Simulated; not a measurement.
# SiGeH4 (triplet): one geometry, many settings at a displaced geometry (v1)

What do other methods and options give for SiGeH4 (triplet) at this geometry, and how long do they take?

Computed with an electronic-structure code, Gaussian basis. Level: the settings change from run to run.

24 further runs of the same task are left out: 8 that didn't finish, 16 set aside as unsound or not needed.

## 1. The geometry

The geometry is a PBE0/def2-TZVP stationary point (not a proven minimum) with its atoms shifted at random (size 0.040 Å). No spin-orbit coupling is included. The filled d shell of Ge may be among the frozen orbitals whatever the setting's name suggests; the logs give the count.

6 atoms, charge 0, spin multiplicity 3.

Atoms are counted from 1 here; the program's logs count them from 0.

Bond lengths: Si1–Ge2 2.377 Å, Si1–H3 1.490 Å, Si1–H4 1.459 Å, Si1–H5 1.547 Å, Ge2–H6 1.564 Å. Angles: Ge2–Si1–H3 108.9°, Ge2–Si1–H4 106.1°, Ge2–Si1–H5 107.3°, H3–Si1–H4 110.7°, H3–Si1–H5 115.4°, H4–Si1–H5 108.1°, Si1–Ge2–H6 124.9°.

## 2. CCSD on ROHF/cc-pVDZ

File in.yaml:

```yaml
crystal:
  periodic: [false, false, false]
  atoms:
    - {symbol: Si, position_ang: [0.001933, -0.030916, 1.666283]}
    - {symbol: Ge, position_ang: [0.001100, 0.029669, -0.709617]}
    - {symbol: H, position_ang: [1.259856, -0.679901, 2.131436]}
    - {symbol: H, position_ang: [-0.053713, 1.359681, 2.105589]}
    - {symbol: H, position_ang: [-1.306889, -0.726536, 2.109749]}
    - {symbol: H, position_ang: [-0.032387, -1.229995, -1.635978]}
basis:
  gaussian: {orbitals: cc-pVDZ}
magnetization: {spin_polarized: false, initial_magnetization: 2}
hamiltonian: {pseudopotentials: {relativity: none}}
correlation: {method: ccsd, electrons: outside_noble_gas}
scf: {omitted_lower_state_checks: [cluster_reference]}
output: {forces: true}
```

The run is started by

```
$ dft run in.yaml --threads 1 --pin off --events-out ev --progress --plain --max-ram 2393MiB
```

The program printed:

```text
Functional definition: HF
  name "HF"
  cite "Fock, Z. Phys. 61, 126 (1930) doi:10.1007/BF01340294"
  parent pbe
  exchange = exact_x
  correlation = 0
these checks for a lower state are left out or cut short: cluster_reference
682 factors; integrals over basis functions are off by at most 1.2e-3 eV
mean field evaluation 1: about -64395.5552 eV, gradient 1.1e1 eV
mean field evaluation 2: about -64395.5703 eV, gradient 1.1e1 eV
mean field evaluation 4: about -64396.6973 eV, gradient 8.8e-1 eV
mean field evaluation 8: about -64396.7095 eV, gradient 7.6e-2 eV
mean field -64396.70966715 eV, -2366.5354306103 hartree, gradient 1.5e-6 eV, S^2 2.000000; 0 other end points of the search recorded, 0 dependent functions left out
19 core orbitals not correlated: weight in the atoms' cores, before any rotation towards them, 1.000 or more for the frozen orbitals, at most 0.000 for the correlated occupied ones
reference -64396.70966715 eV, -2366.5354306103 hartree; 7, 5 occupied and 39, 41 virtual orbitals, 682 factors
second order -4.57388702 eV of doubles, -0.04170846 eV of singles
cycle   1  -5.44513071 eV  change   -8.3e-1 eV  update   7.1e-2
cycle   2  -5.74533156 eV  change   -3.0e-1 eV  update   2.7e-2
cycle   3  -5.76211066 eV  change   -1.7e-2 eV  update   8.7e-3
cycle   4  -5.76090652 eV  change    1.2e-3 eV  update   3.5e-3
cycle   5  -5.76058802 eV  change    3.2e-4 eV  update   1.5e-3
cycle   6  -5.76067882 eV  change   -9.1e-5 eV  update   6.0e-4
cycle   7  -5.76087982 eV  change   -2.0e-4 eV  update   2.7e-4
cycle   8  -5.76094845 eV  change   -6.9e-5 eV  update   1.2e-4
cycle   9  -5.76089982 eV  change    4.9e-5 eV  update   4.5e-5
cycle  10  -5.76090078 eV  change   -9.5e-7 eV  update   1.5e-5
cycle  11  -5.76090041 eV  change    3.7e-7 eV  update   5.6e-6
cycle  12  -5.76090091 eV  change   -5.0e-7 eV  update   1.9e-6
the calculation of the forces begins
Total energy: -64402.47056806 eV, -2366.7471398137 hartree
Atom 0 at     0.001933    -0.030916     1.666283 Å, force    -0.832650    -0.764088    -0.037476 eV/Å
Atom 1 at     0.001100     0.029669    -0.709617 Å, force     0.015051    -0.026021    -0.514742 eV/Å
Atom 2 at     1.259856    -0.679901     2.131436 Å, force    -0.136618    -0.101983     0.214173 eV/Å
Atom 3 at    -0.053713     1.359681     2.105589 Å, force     0.045449     0.536193     0.226387 eV/Å
Atom 4 at    -1.306889    -0.726536     2.109749 Å, force     0.905179     0.243915    -0.044576 eV/Å
Atom 5 at    -0.032387    -1.229995    -1.635978 Å, force     0.003588     0.111985     0.156235 eV/Å
Dipole moment:     0.020259    -0.003672     0.133192 e Å
Checks for a lower state left out: cluster_reference
```

It took 5.5 s on 1 thread of Arm Neoverse V2, shared host.

From the report: correlation -5.7609 eV; T1 0.019; largest double amplitude 0.04.

## 3. CCSD/STO-3G

Changes to in.yaml since step 2:

```diff
@@ -10,7 +10,5 @@
 basis:
-  gaussian: {orbitals: cc-pVDZ}
+  gaussian: {orbitals: STO-3G}
 magnetization: {spin_polarized: false, initial_magnetization: 2}
-hamiltonian: {pseudopotentials: {relativity: none}}
-correlation: {method: ccsd, electrons: outside_noble_gas}
-scf: {omitted_lower_state_checks: [cluster_reference]}
-output: {forces: true}
+hamiltonian: {xc: {name: B3LYP}}
+correlation: {method: ccsd, electrons: valence, diis_vectors: 1}
```

Launched as before.

The program printed:

```text
Functional definition: B3LYP
  name "B3LYP"
  cite "Stephens, Devlin, Chabalowski & Frisch, J. Phys. Chem. 98, 11623 (1994) doi:10.1021/j100096a001"
  cite "Becke, Phys. Rev. A 38, 3098 (1988) doi:10.1103/PhysRevA.38.3098"
  cite "Lee, Yang & Parr, Phys. Rev. B 37, 785 (1988) doi:10.1103/PhysRevB.37.785"
  cite "Vosko, Wilk & Nusair, Can. J. Phys. 58, 1200 (1980) doi:10.1139/p80-159"
  parameter a0 = 0.2
  parameter ax = 0.72
  parameter ac = 0.81
  exchange = (1 - a0 - ax)*slater_x + ax*b88_x + a0*exact_x
  correlation = (1 - ac)*vwn_rpa_c + ac*lyp_c
323 factors; integrals over basis functions are off by at most 3.5e-5 eV
mean field evaluation 1: about -63670.3060 eV, gradient 7.1e1 eV
mean field evaluation 2: about -63670.2891 eV, gradient 7.1e1 eV
mean field evaluation 4: about -63708.8430 eV, gradient 2.6e1 eV
mean field evaluation 8: about -63714.4384 eV, gradient 1.3e0 eV
mean field evaluation 16: about -63714.4475 eV, gradient 2.0e-4 eV
mean field evaluation 32: about -63714.3934 eV, gradient 1.7e0 eV
mean field evaluation 64: about -63707.7982 eV, gradient 1.5e0 eV
mean field -63714.44745968 eV, -2341.4627569398 hartree, gradient 3.1e-6 eV, S^2 2.000000; 5 other end points of the search recorded, 0 dependent functions left out
mean field evaluation 96: about -63663.8220 eV, gradient 2.6e-4 eV
14 core orbitals not correlated: weight in the atoms' cores, before any rotation towards them, 0.999 or more for the frozen orbitals, at most 0.000 for the correlated occupied ones
reference -63662.46191280 eV, -2339.5523233290 hartree; 12, 10 occupied and 5, 7 virtual orbitals, 323 factors
second order -1.86767373 eV of doubles, -0.70755648 eV of singles
cycle   1  -3.10138895 eV  change   -5.6e-1 eV  update   9.3e-2
cycle   2  -3.52742390 eV  change   -4.3e-1 eV  update   5.3e-2
cycle   3  -3.63493355 eV  change   -1.1e-1 eV  update   2.5e-2
cycle   4  -3.68194940 eV  change   -4.7e-2 eV  update   1.3e-2
cycle   5  -3.67841789 eV  change    3.5e-3 eV  update   6.0e-3
cycle   6  -3.68482614 eV  change   -6.4e-3 eV  update   3.6e-3
cycle   7  -3.68610481 eV  change   -1.3e-3 eV  update   2.1e-3
cycle   8  -3.68912815 eV  change   -3.0e-3 eV  update   1.4e-3
cycle   9  -3.69004830 eV  change   -9.2e-4 eV  update   8.4e-4
cycle  10  -3.69096260 eV  change   -9.1e-4 eV  update   5.6e-4
cycle  11  -3.69148528 eV  change   -5.2e-4 eV  update   3.7e-4
cycle  12  -3.69194758 eV  change   -4.6e-4 eV  update   2.5e-4
cycle  13  -3.69218542 eV  change   -2.4e-4 eV  update   1.7e-4
cycle  14  -3.69234382 eV  change   -1.6e-4 eV  update   1.1e-4
cycle  15  -3.69245257 eV  change   -1.1e-4 eV  update   7.4e-5
cycle  16  -3.69254029 eV  change   -8.8e-5 eV  update   5.0e-5
cycle  17  -3.69258968 eV  change   -4.9e-5 eV  update   3.3e-5
cycle  18  -3.69262032 eV  change   -3.1e-5 eV  update   2.2e-5
cycle  19  -3.69264177 eV  change   -2.1e-5 eV  update   1.5e-5
cycle  20  -3.69265895 eV  change   -1.7e-5 eV  update   1.0e-5
cycle  21  -3.69266908 eV  change   -1.0e-5 eV  update   6.8e-6
cycle  22  -3.69267523 eV  change   -6.1e-6 eV  update   4.5e-6
Total energy: -63666.15458803 eV, -2339.6880266408 hartree
```

Run time: 3.7 s. Hardware: 1 thread of Arm Neoverse V2, shared host.

From the report: correlation -3.6927 eV; T1 0.053; largest double amplitude 0.06. The orbitals are Kohn-Sham ones, so correlation energy and T1 don't compare with those on Hartree-Fock orbitals.

## 4. CCSD/cc-pVDZ

Changes to in.yaml since step 3:

```diff
@@ -10,5 +10,6 @@
 basis:
-  gaussian: {orbitals: STO-3G}
+  gaussian: {orbitals: cc-pVDZ}
 magnetization: {spin_polarized: false, initial_magnetization: 2}
 hamiltonian: {xc: {name: B3LYP}}
-correlation: {method: ccsd, electrons: valence, diis_vectors: 1}
+correlation: {method: ccsd, electrons: outside_noble_gas}
+output: {forces: true}
```

Same command.

The program printed:

```text
Functional definition: B3LYP
  name "B3LYP"
  cite "Stephens, Devlin, Chabalowski & Frisch, J. Phys. Chem. 98, 11623 (1994) doi:10.1021/j100096a001"
  cite "Becke, Phys. Rev. A 38, 3098 (1988) doi:10.1103/PhysRevA.38.3098"
  cite "Lee, Yang & Parr, Phys. Rev. B 37, 785 (1988) doi:10.1103/PhysRevB.37.785"
  cite "Vosko, Wilk & Nusair, Can. J. Phys. 58, 1200 (1980) doi:10.1139/p80-159"
  parameter a0 = 0.2
  parameter ax = 0.72
  parameter ac = 0.81
  exchange = (1 - a0 - ax)*slater_x + ax*b88_x + a0*exact_x
  correlation = (1 - ac)*vwn_rpa_c + ac*lyp_c
682 factors; integrals over basis functions are off by at most 1.2e-3 eV
mean field evaluation 1: about -64459.2387 eV, gradient 9.0e0 eV
mean field evaluation 2: about -64459.2852 eV, gradient 8.8e0 eV
mean field evaluation 4: about -64459.6739 eV, gradient 2.0e0 eV
mean field evaluation 8: about -64459.6967 eV, gradient 1.0e-1 eV
mean field evaluation 16: about -64459.6968 eV, gradient 3.9e-5 eV
mean field -64459.69680448 eV, -2368.8501652131 hartree, gradient 6.0e-6 eV, S^2 2.000000; 0 other end points of the search recorded, 0 dependent functions left out
19 core orbitals not correlated: weight in the atoms' cores, before any rotation towards them, 0.999 or more for the frozen orbitals, at most 0.000 for the correlated occupied ones
reference -64396.12571094 eV, -2366.5139706153 hartree; 7, 5 occupied and 39, 41 virtual orbitals, 682 factors
second order -4.84350024 eV of doubles, -0.28939951 eV of singles
cycle   1  -5.85273562 eV  change   -7.2e-1 eV  update   6.3e-2
cycle   2  -6.09156181 eV  change   -2.4e-1 eV  update   2.1e-2
cycle   3  -6.11320229 eV  change   -2.2e-2 eV  update   6.0e-3
cycle   4  -6.11416025 eV  change   -9.6e-4 eV  update   2.6e-3
cycle   5  -6.11364412 eV  change    5.2e-4 eV  update   9.9e-4
cycle   6  -6.11352954 eV  change    1.1e-4 eV  update   3.5e-4
cycle   7  -6.11361219 eV  change   -8.3e-5 eV  update   1.4e-4
cycle   8  -6.11364293 eV  change   -3.1e-5 eV  update   5.0e-5
cycle   9  -6.11363507 eV  change    7.9e-6 eV  update   2.1e-5
cycle  10  -6.11363366 eV  change    1.4e-6 eV  update   9.7e-6
cycle  11  -6.11363379 eV  change   -1.3e-7 eV  update   4.6e-6
cycle  12  -6.11363281 eV  change    9.8e-7 eV  update   1.5e-6
the calculation of the forces begins
mean field evaluation 32: about -64459.6614 eV, gradient 2.0e-1 eV
Total energy: -64402.23934375 eV, -2366.7386424771 hartree
Atom 0 at     0.001933    -0.030916     1.666283 Å, force    -0.832995    -0.763457    -0.032307 eV/Å
Atom 1 at     0.001100     0.029669    -0.709617 Å, force     0.015134    -0.026876    -0.517209 eV/Å
Atom 2 at     1.259856    -0.679901     2.131436 Å, force    -0.137962    -0.101610     0.213216 eV/Å
Atom 3 at    -0.053713     1.359681     2.105589 Å, force     0.045693     0.535254     0.225492 eV/Å
Atom 4 at    -1.306889    -0.726536     2.109749 Å, force     0.906514     0.244104    -0.045288 eV/Å
Atom 5 at    -0.032387    -1.229995    -1.635978 Å, force     0.003616     0.112586     0.156095 eV/Å
Dipole moment:     0.020310    -0.003597     0.132739 e Å
```

Wall time 10 s (1 thread of Arm Neoverse V2, shared host).

From the report: correlation -6.1136 eV; T1 0.023; largest double amplitude 0.04. The orbitals are Kohn-Sham ones, so correlation energy and T1 don't compare with those on Hartree-Fock orbitals.

## 5. HF/cc-pVDZ

Changes to in.yaml since step 4:

```diff
@@ -11,5 +11,5 @@
   gaussian: {orbitals: cc-pVDZ}
-magnetization: {spin_polarized: false, initial_magnetization: 2}
-hamiltonian: {xc: {name: B3LYP}}
-correlation: {method: ccsd, electrons: outside_noble_gas}
-output: {forces: true}
+magnetization: {spin_polarized: true, initial_magnetization: 2}
+hamiltonian: {xc: hf}
+scf: {lower_state_search: full}
+output: {forces: true, orbitals: {seedname: orbitals}}
```

The command is unchanged.

The program printed:

```text
Functional definition: HF
  name "HF"
  cite "Fock, Z. Phys. 61, 126 (1930) doi:10.1007/BF01340294"
  parent pbe
  exchange = exact_x
  correlation = 0
682 factors; integrals over basis functions are off by at most 1.2e-3 eV
mean field evaluation 1: about -64395.5656 eV, gradient 8.6e0 eV
mean field evaluation 2: about -64395.5811 eV, gradient 8.6e0 eV
mean field evaluation 4: about -64396.7657 eV, gradient 8.8e-1 eV
mean field evaluation 8: about -64396.7917 eV, gradient 3.4e-3 eV
mean field evaluation 16: about -64391.9347 eV, gradient 4.0e0 eV
mean field evaluation 32: about -64389.5148 eV, gradient 5.1e0 eV
mean field -64396.79169593 eV, -2366.5384451125 hartree, gradient 1.8e-5 eV, S^2 2.010621; 2 other end points of the search recorded, 0 dependent functions left out
the calculation of the forces begins
reference -64396.79169593 eV, -2366.5384451125 hartree; 26, 24 occupied and 39, 41 virtual orbitals, 682 factors
Total energy: -64396.79169593 eV, -2366.5384451125 hartree
Atom 0 at     0.001933    -0.030916     1.666283 Å, force    -0.876097    -0.760163    -0.023013 eV/Å
Atom 1 at     0.001100     0.029669    -0.709617 Å, force     0.011969    -0.252126    -0.640561 eV/Å
Atom 2 at     1.259856    -0.679901     2.131436 Å, force    -0.254440    -0.066805     0.192395 eV/Å
Atom 3 at    -0.053713     1.359681     2.105589 Å, force     0.057768     0.456322     0.213203 eV/Å
Atom 4 at    -1.306889    -0.726536     2.109749 Å, force     1.050550     0.287405    -0.069664 eV/Å
Atom 5 at    -0.032387    -1.229995    -1.635978 Å, force     0.010250     0.335367     0.327640 eV/Å
Dipole moment:     0.025011     0.013676     0.140976 e Å
```

It took 1.8 s on 1 thread of Arm Neoverse V2, shared host.

From the report: ⟨S²⟩ of the determinant 2.011 (pure triplet: 2.00).

## 6. MP2 on ROHF/cc-pVDZ

Changes to in.yaml since step 5:

```diff
@@ -11,5 +11,3 @@
   gaussian: {orbitals: cc-pVDZ}
-magnetization: {spin_polarized: true, initial_magnetization: 2}
-hamiltonian: {xc: hf}
-scf: {lower_state_search: full}
-output: {forces: true, orbitals: {seedname: orbitals}}
+magnetization: {spin_polarized: false, initial_magnetization: 2}
+correlation: {method: mp2, electrons: valence}
```

The command is unchanged.

The program printed:

```text
Functional definition: HF
  name "HF"
  cite "Fock, Z. Phys. 61, 126 (1930) doi:10.1007/BF01340294"
  parent pbe
  exchange = exact_x
  correlation = 0
682 factors; integrals over basis functions are off by at most 1.2e-3 eV
mean field evaluation 1: about -64395.5552 eV, gradient 1.1e1 eV
mean field evaluation 2: about -64395.5703 eV, gradient 1.1e1 eV
mean field evaluation 4: about -64396.6973 eV, gradient 8.8e-1 eV
mean field evaluation 8: about -64396.7095 eV, gradient 7.6e-2 eV
mean field -64396.70966715 eV, -2366.5354306103 hartree, gradient 1.5e-6 eV, S^2 2.000000; 0 other end points of the search recorded, 0 dependent functions left out
mean field evaluation 16: about -64396.5861 eV, gradient 3.1e0 eV
14 core orbitals not correlated: weight in the atoms' cores, before any rotation towards them, 1.000 or more for the frozen orbitals, at most 0.000 for the correlated occupied ones
reference -64396.70966715 eV, -2366.5354306103 hartree; 12, 10 occupied and 39, 41 virtual orbitals, 682 factors
second order -5.08204022 eV of doubles, -0.05042331 eV of singles
Total energy: -64401.84213068 eV, -2366.7240451661 hartree
```

Wall time 1.3 s (1 thread of Arm Neoverse V2, shared host).

## 7. CCSDT(Q) on UHF/STO-3G

Changes to in.yaml since step 6:

```diff
@@ -10,4 +10,6 @@
 basis:
-  gaussian: {orbitals: cc-pVDZ}
-magnetization: {spin_polarized: false, initial_magnetization: 2}
-correlation: {method: mp2, electrons: valence}
+  gaussian: {orbitals: STO-3G}
+magnetization: {spin_polarized: true, initial_magnetization: 2}
+correlation: {method: ccsdt_q, electrons: outside_noble_gas}
+scf: {lower_state_search: light}
+output: {forces: true}
```

The command is unchanged.

The program printed:

```text
Functional definition: HF
  name "HF"
  cite "Fock, Z. Phys. 61, 126 (1930) doi:10.1007/BF01340294"
  parent pbe
  exchange = exact_x
  correlation = 0
448 factors; integrals over basis functions are off by at most 3.5e-8 eV
mean field evaluation 1: about -63662.7548 eV, gradient 7.9e0 eV
mean field evaluation 2: about -63662.7583 eV, gradient 7.9e0 eV
mean field evaluation 4: about -63663.7682 eV, gradient 1.2e0 eV
mean field evaluation 8: about -63663.8221 eV, gradient 5.6e-3 eV
mean field evaluation 16: about -63663.8234 eV, gradient 4.7e-2 eV
mean field -63663.82209647 eV, -2339.6023091568 hartree, gradient 7.3e-6 eV, S^2 2.007518; 1 other end points of the search recorded, 0 dependent functions left out
19 core orbitals not correlated, not the lowest: weight in the atoms' cores, before any rotation towards them, 0.909 or more for the frozen orbitals, at most 0.086 for the correlated occupied ones
reference -63663.82209647 eV, -2339.6023091568 hartree; 7, 5 occupied and 5, 7 virtual orbitals, 448 factors
second order -1.58536769 eV of doubles, -0.00000000 eV of singles
cycle   1  -2.10018274 eV  change   -5.1e-1 eV  update   6.4e-2
cycle   2  -2.42052801 eV  change   -3.2e-1 eV  update   2.7e-2
cycle   3  -2.43494194 eV  change   -1.4e-2 eV  update   5.8e-3
cycle   4  -2.43841780 eV  change   -3.5e-3 eV  update   2.0e-3
cycle   5  -2.43804413 eV  change    3.7e-4 eV  update   7.2e-4
cycle   6  -2.43765365 eV  change    3.9e-4 eV  update   2.9e-4
cycle   7  -2.43774830 eV  change   -9.5e-5 eV  update   1.2e-4
cycle   8  -2.43783260 eV  change   -8.4e-5 eV  update   4.8e-5
cycle   9  -2.43782346 eV  change    9.1e-6 eV  update   1.9e-5
cycle  10  -2.43782100 eV  change    2.5e-6 eV  update   6.1e-6
cycle  11  -2.43781874 eV  change    2.3e-6 eV  update   2.5e-6
cycle  12  -2.43781983 eV  change   -1.1e-6 eV  update   9.9e-7
perturbative correction -0.00069543 eV, -0.0000255567 hartree
the calculation of the forces begins
Total energy: -63666.26061173 eV, -2339.6919229397 hartree
Atom 0 at     0.001933    -0.030916     1.666283 Å, force    -1.088798    -0.846757    -1.040536 eV/Å
Atom 1 at     0.001100     0.029669    -0.709617 Å, force    -0.003303    -1.297497    -0.337301 eV/Å
Atom 2 at     1.259856    -0.679901     2.131436 Å, force    -0.952764     0.301694     0.098158 eV/Å
Atom 3 at    -0.053713     1.359681     2.105589 Å, force     0.105500    -0.298383     0.179581 eV/Å
Atom 4 at    -1.306889    -0.726536     2.109749 Å, force     1.900307     0.727815    -0.195174 eV/Å
Atom 5 at    -0.032387    -1.229995    -1.635978 Å, force     0.039057     1.413128     1.295272 eV/Å
Dipole moment:     0.018440     0.060289     0.066916 e Å
```

Run time: 7.5 s. Hardware: 1 thread of Arm Neoverse V2, shared host.

From the report: ⟨S²⟩ of the determinant 2.008 (pure triplet: 2.00); correlation -2.4385 eV; T1 0.005; largest double amplitude 0.06.

(Continued in part 2 of 2.)
